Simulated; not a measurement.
**Zn: response to strain**

Aim: deform Zn (equal xx and yy strain of +2 %) and compute stress, forces and field gradients with LAPW, PAW and all-electron datasets made for the crystal.

Method: DFT PBEsol, scalar-relativistic.

### Step 1. The structure to begin with

It takes space group P6_3/mmc (No. 194, hexagonal). Conventional cell: a = 2.665 Å, b = 2.665 Å, c = 4.947 Å, α = 90.00°, β = 90.00°, γ = 120.00°. Around Zn (site symmetry -6m2) lie 12 Zn at 2.66 to 2.91 Å.

As a file:

```
Zn
1.0
     2.66480    0.00000    0.00000
    -1.33240    2.30778    0.00000
     0.00000    0.00000    4.94670
Zn
2
Cartesian
  0.0000 1.5385 1.2367
  1.3324 0.7693 3.7100
```

Atoms are numbered in the order of the input: Zn1, Zn2.

### Step 2. The deformed structure

Space group P6_3/mmc before, P6_3/mmc after.

### Step 3. LAPW, all electrons

input.yaml reads:

```yaml
crystal:
  lattice:
    - [2.7180940143, 0.0, 0.0]
    - [-1.3590470071, 2.3539384662, 0.0]
    - [0.0, 0.0, 4.9467]
  atoms:
    - { symbol: Zn, position: [0.3333333333, 0.6666666667, 0.25] }
    - { symbol: Zn, position: [0.6666666667, 0.3333333333, 0.75] }
kpoints:
  mp_grid: { grid: [18, 18, 8] }
  band_path:
    path:
      - [0.0, 0.0, 0.0]
      - [0.5, 0.0, 0.0]
      - [0.3333333333, 0.3333333333, 0.0]
      - [0.0, 0.0, 0.0]
      - [0.0, 0.0, 0.5]
      - [0.5, 0.0, 0.5]
      - [0.3333333333, 0.3333333333, 0.5]
      - [0.0, 0.0, 0.5]
      - [0.5, 0.0, 0.5]
    npoints: 5
scf:
  occupations: { method: fermi_dirac, width: 0.03 }
hamiltonian:
  xc: pbesol
  pseudopotentials: { kind: all_electron, lapw: { basis_error: 0.00025 } }
output:
  forces: true
  stress: true
  eigenvalues: true
```

The run is started by

```bash
dft run input.yaml --threads 1 --pin off --max-ram 3072MiB --backend cpu --events-out ev --progress --plain --runs-dir out
```

Output, shortened:

```text
LAPW: plane waves up to 8.779 Å⁻¹, error target 2.5e-4 eV per atom; small_component_spin mean_spin; Zn in spheres of 1.359 Å, 20 of its electrons in bands, Dirac shells []
[...]
Pseudopotentials: kind: all_electron
Pseudopotential: Zn, LAPW, valence charge 20, Koelling and Harmon's equation, gaussian nucleus
Functional definition: PBEsol
[...]
Crystal: 2 atoms, lattice volume = 31.650 Å³
Basis set: ecut = 293.61939906742464 eV, 361 PW (Γ), exchange–correlation at level 2
Bands: 24, of which v1, the nominal top of the filled ones, is band 20 counted from 1 (19 counted from 0)
Symmetry: 24 space group operations
Space group: P63/mmc (ITA 194), of the structure as read, at distance tolerance 3.2e-5 Å
k-points: 185 of 2592
[...]
SCF iter   1: F=—  HF=-97669.971079 eV  |F-HF|=—  |Δ(HF+E_count)|=         —  Δρ=1.83e-2  dr2=6.37e-2  ethr=1.59e-4  ⟨swp⟩=3.0  Hψ=29801  notcnv=0
[...]
SCF iter   8: F=-97669.735122 eV  HF=-97669.735122 eV  |F-HF|=1.88e-8  |Δ(HF+E_count)|=   4.53e-8  Δρ=5.39e-6  dr2=1.02e-8  ethr=6.38e-10  ⟨swp⟩=2.0  Hψ=12791  notcnv=0
[...]
NSCF: frozen V_eff on 41 k-points
SCF converged after 8 iterations
Free energy (F): -97669.735122 eV
[...]
E sigma→0 (E₀):  -97669.734448 eV
Entropy (-TS):   -0.001348 eV (-0.674 meV/atom)
Fermi energy:    13.113671 eV
[...]
--- Forces (eV/Å), atoms counted from 1 ---
  atom   1  Zn    -0.00000000     0.00000000     0.00000000
  atom   2  Zn     0.00000000    -0.00000000     0.00000000
[...]
--- Stress (GPa, compression-positive) ---
       -8.746360       0.000000       0.000000
       -0.000000      -8.746360       0.000000
        0.000000       0.000000      -5.614925
  P = ⅓ Tr σ = -7.7025 GPa (-77.025 kbar)
--- Band table (eV; the first three rows and the last of 185) ---
  k-point 0: bands = ["-113.0802", "-113.0794", "-67.4055", "-67.3943", "-67.3848", "-67.3848", "-67.3835", "-67.3835", "2.9176", "4.6694", "5.3159", "5.5050", "5.5050", "5.5560", "5.5560", "5.8367", "5.8367", "6.0514", "6.0514", "9.6507", "10.1857", "26.8443", "29.4380", "29.4380"]
[...]
```

Run time: 42 s. Hardware: 1 thread of Arm Neoverse V2, shared host; peak memory 0.6 GiB.

Result: pressure -7.70 GPa; no gap.

### Step 4. PAW with frozen cores

input.yaml reads:

```yaml
crystal:
  lattice:
    - [2.7180940143, 0.0, 0.0]
    - [-1.3590470071, 2.3539384662, 0.0]
    - [0.0, 0.0, 4.9467]
  atoms:
    - { symbol: Zn, position: [0.3333333333, 0.6666666667, 0.25] }
    - { symbol: Zn, position: [0.6666666667, 0.3333333333, 0.75] }
kpoints:
  mp_grid: { grid: [18, 18, 8] }
scf:
  occupations: { method: fermi_dirac, width: 0.03 }
hamiltonian:
  xc: pbesol
  pseudopotentials: { kind: paw }
output:
  forces: true
  stress: true
  eigenvalues: true
  efg: { contact_densities: true }
  write_density: true
  write_potential: true
  elf: true
  volumetric_format: npy
```

The run is started by

```bash
dft run input.yaml --threads 1 --pin off --max-ram 3072MiB --backend cpu --events-out ev --progress --plain --runs-dir out
```

Output, shortened:

```text
[...]
Pseudopotentials: kind: paw
Pseudopotential: Zn, paw, valence charge 12, recommended cutoff 420 eV (normal)
Functional definition: PBEsol
[...]
Crystal: 2 atoms, lattice volume = 31.650 Å³
Basis set: ecut = 420 eV, 635 PW (Γ), exchange–correlation on 40×40×72 points (8 copies of the dense FFT grid, shifted against one another)
Bands: 16, of which v1, the nominal top of the filled ones, is band 12 counted from 1 (11 counted from 0)
Symmetry: 24 space group operations
Space group: P63/mmc (ITA 194), of the structure as read, at distance tolerance 3.2e-5 Å
k-points: 185 of 2592
[...]
SCF iter   1: F=—  HF=-6561.718697 eV  |F-HF|=—  |Δ(HF+E_count)|=         —  Δρ=4.00e-3  dr2=2.76e-3  ethr=1.77e-3  ⟨swp⟩=5.2  Hψ=14695  notcnv=0
[...]
--- Forces (eV/Å), atoms counted from 1 ---
  atom   1  Zn    -0.00000000     0.00000000     0.00000000
  atom   2  Zn     0.00000000    -0.00000000     0.00000000
[...]
--- Stress (GPa, compression-positive) ---
       -8.765642      -0.000000       0.000000
       -0.000000      -8.765642       0.000000
        0.000000       0.000000      -5.606516
  P = ⅓ Tr σ = -7.7126 GPa (-77.126 kbar)
--- PAW observables at the nuclei: V_zz in 10²¹ V/m², potentials from the cell's mean, atoms counted from 1 ---
  atom   1  Zn V_zz =    +2.716407   η = 0.0000   by run symmetry: allowed
            electrostatic potential = -3945.554780 V   contact ρ = 166280.791915 e/Å³
  atom   2  Zn V_zz =    +2.716407   η = 0.0000   by run symmetry: allowed
            electrostatic potential = -3945.554780 V   contact ρ = 166280.791915 e/Å³
--- Band table (eV; the first three rows and the last of 185) ---
  k-point 0: bands = ["0.1889", "1.9329", "2.5762", "2.7654", "2.7654", "2.8163", "2.8163", "3.0963", "3.0963", "3.3108", "3.3108", "6.9203", "7.4557", "24.1066", "26.7032", "26.7032"]
[...]
```

Wall time 6.1 s (1 thread of Arm Neoverse V2, shared host); peak memory 0.38 GiB.

In short: pressure -7.71 GPa; no gap; Vzz Zn1 2.72 (η = 0.00) (10²¹ V/m²).

Density in a lattice plane of the grid's cell (edges 2.72 and 4.95 Å, at 0.333 of the third edge), which holds Zn.

Ten even steps from ' ' (0.13 e/Å³) to '@' (36.90 e/Å³):
```
                            
                            
                  ....      
                --++==::    
              ..++@@%%--    
                --++++::    
                  ....      
                            
                            
                            
                            
                            
                            
                            
                            
                            
                            
                            
                            
                            
```
Columns run along the first of these edges and rows up along the second, over one cell in 14 and 20 even steps from the bottom left corner. Atoms in the plane (fractional): Zn at (0.67, 0.75).

ELF in the same plane.

Ten even steps from ' ' (0.00) to '@' (0.42):
```
++++****++++================
++******++======------======
==++####++====::..  ....--==
==++##**++==--          ..--
==++##**++==::          ..--
==++##**++==--..        ..--
==++####++====::..  ....--==
++**##**++========----======
++******++++================
++++++++++++++++++++++++++++
++++====++++****************
++========++**##%%%%%%####++
==========++++##%%@@@@%%**++
==========++++**%%@@@@%%**++
==========++++**%%@@@@%%**++
==========++++**%%@@@@%%**++
==========++++##%%@@@@%%**++
++========++**##%%%%%%####++
++++====++++****************
++++++++++++++++++==++++++++
```
Columns run along the first of these edges and rows up along the second, over one cell in 14 and 20 even steps from the bottom left corner. Atoms in the plane (fractional): Zn at (0.67, 0.75).

Both are smooth fields of the valence electrons: close to the nuclei they are not physical.

### Step 5. Datasets made for this crystal

Edit input.yaml of step 4 so:

```diff
@@ -14,3 +14,3 @@
   xc: pbesol
-  pseudopotentials: { kind: paw }
+  pseudopotentials: { kind: all_electron, datasets: crystal }
 output:
@@ -20,5 +20 @@
   efg: { contact_densities: true }
-  write_density: true
-  write_potential: true
-  elf: true
-  volumetric_format: npy
```

The run is started by

```bash
dft run input.yaml --threads 1 --pin off --max-ram 3072MiB --backend cpu --events-out ev --progress --plain --runs-dir out
```

Output, shortened:

```text
[...]
Pseudopotentials: kind: all_electron
Pseudopotential: Zn, paw, valence charge 12, recommended cutoff 260 eV (normal), Koelling and Harmon's equation, gaussian nucleus
Functional definition: PBEsol
[...]
Crystal: 2 atoms, lattice volume = 31.650 Å³
Basis set: ecut = 260 eV, 313 PW (Γ), exchange–correlation on 30×30×54 points (8 copies of the dense FFT grid, shifted against one another)
Bands: 16, of which v1, the nominal top of the filled ones, is band 12 counted from 1 (11 counted from 0)
Symmetry: 24 space group operations
Space group: P63/mmc (ITA 194), of the structure as read, at distance tolerance 3.2e-5 Å
k-points: 185 of 2592
[...]
SCF iter   1: F=—  HF=-97669.855939 eV  |F-HF|=—  |Δ(HF+E_count)|=         —  Δρ=4.03e-2  dr2=5.39e-1  ethr=2.44e-3  ⟨swp⟩=3.0  Hψ=15714  notcnv=0
[...]
--- Forces (eV/Å), atoms counted from 1 ---
  atom   1  Zn     0.00000000     0.00000000     0.00000000
  atom   2  Zn     0.00000000    -0.00000000     0.00000000
[...]
--- Stress (GPa, compression-positive) ---
       -8.740527       0.000000       0.000000
        0.000000      -8.740527       0.000000
        0.000000       0.000000      -5.613248
  P = ⅓ Tr σ = -7.6981 GPa (-76.981 kbar)
--- PAW observables at the nuclei: V_zz in 10²¹ V/m², potentials from the cell's mean, atoms counted from 1 ---
  atom   1  Zn V_zz =    +2.718941   η = 0.0000   by run symmetry: allowed
            electrostatic potential = -3943.996465 V   contact ρ = 166350.675788 e/Å³
  atom   2  Zn V_zz =    +2.718941   η = 0.0000   by run symmetry: allowed
            electrostatic potential = -3943.996465 V   contact ρ = 166350.675788 e/Å³
--- Band table (eV; the first three rows and the last of 185) ---
  k-point 0: bands = ["2.9175", "4.6696", "5.3161", "5.5051", "5.5051", "5.5561", "5.5561", "5.8368", "5.8368", "6.0515", "6.0515", "9.6508", "10.1857", "26.8443", "29.4380"]
[...]
```

Wall time 12 s (1 thread of Arm Neoverse V2, shared host); peak memory 0.47 GiB.

In short: pressure -7.70 GPa; no gap; Vzz Zn1 2.72 (η = 0.00) (10²¹ V/m²).

### Step 6. Stress and forces compared

Stress (GPa, compression positive):

| method | xx | yy | zz | yz | xz | xy |
| --- | --- | --- | --- | --- | --- | --- |
| LAPW | -8.75 | -8.75 | -5.61 | 0.00 | 0.00 | 0.00 |
| PAW | -8.77 | -8.77 | -5.61 | 0.00 | 0.00 | 0.00 |
| crystal datasets | -8.74 | -8.74 | -5.61 | 0.00 | 0.00 | 0.00 |

| method | pressure (GPa) | Vzz Zn1 (10²¹ V/m²) | SCF cycles, all passes |
| --- | --- | --- | --- |
| LAPW | -7.70 | – | 8 |
| PAW | -7.71 | 2.72 | 6 |
| crystal datasets | -7.70 | 2.72 | 7 |

### Step 7. Outcome

| quantity | value |
| --- | --- |
| pressure | LAPW -7.70, PAW -7.71, crystal datasets -7.70 GPa |
| largest shear or deviatoric stress (LAPW) | 2.09 GPa |

**Reading.** The largest part of the stress beyond the pressure is 2.09 GPa in size, in the zz component; the atoms are carried along and not relaxed. No run of the undeformed cell stands beside it, so the pressure holds what the given cell had before the change. PAW: stress within 0.02 GPa of LAPW. Crystal datasets: stress within 0.01 GPa of LAPW.
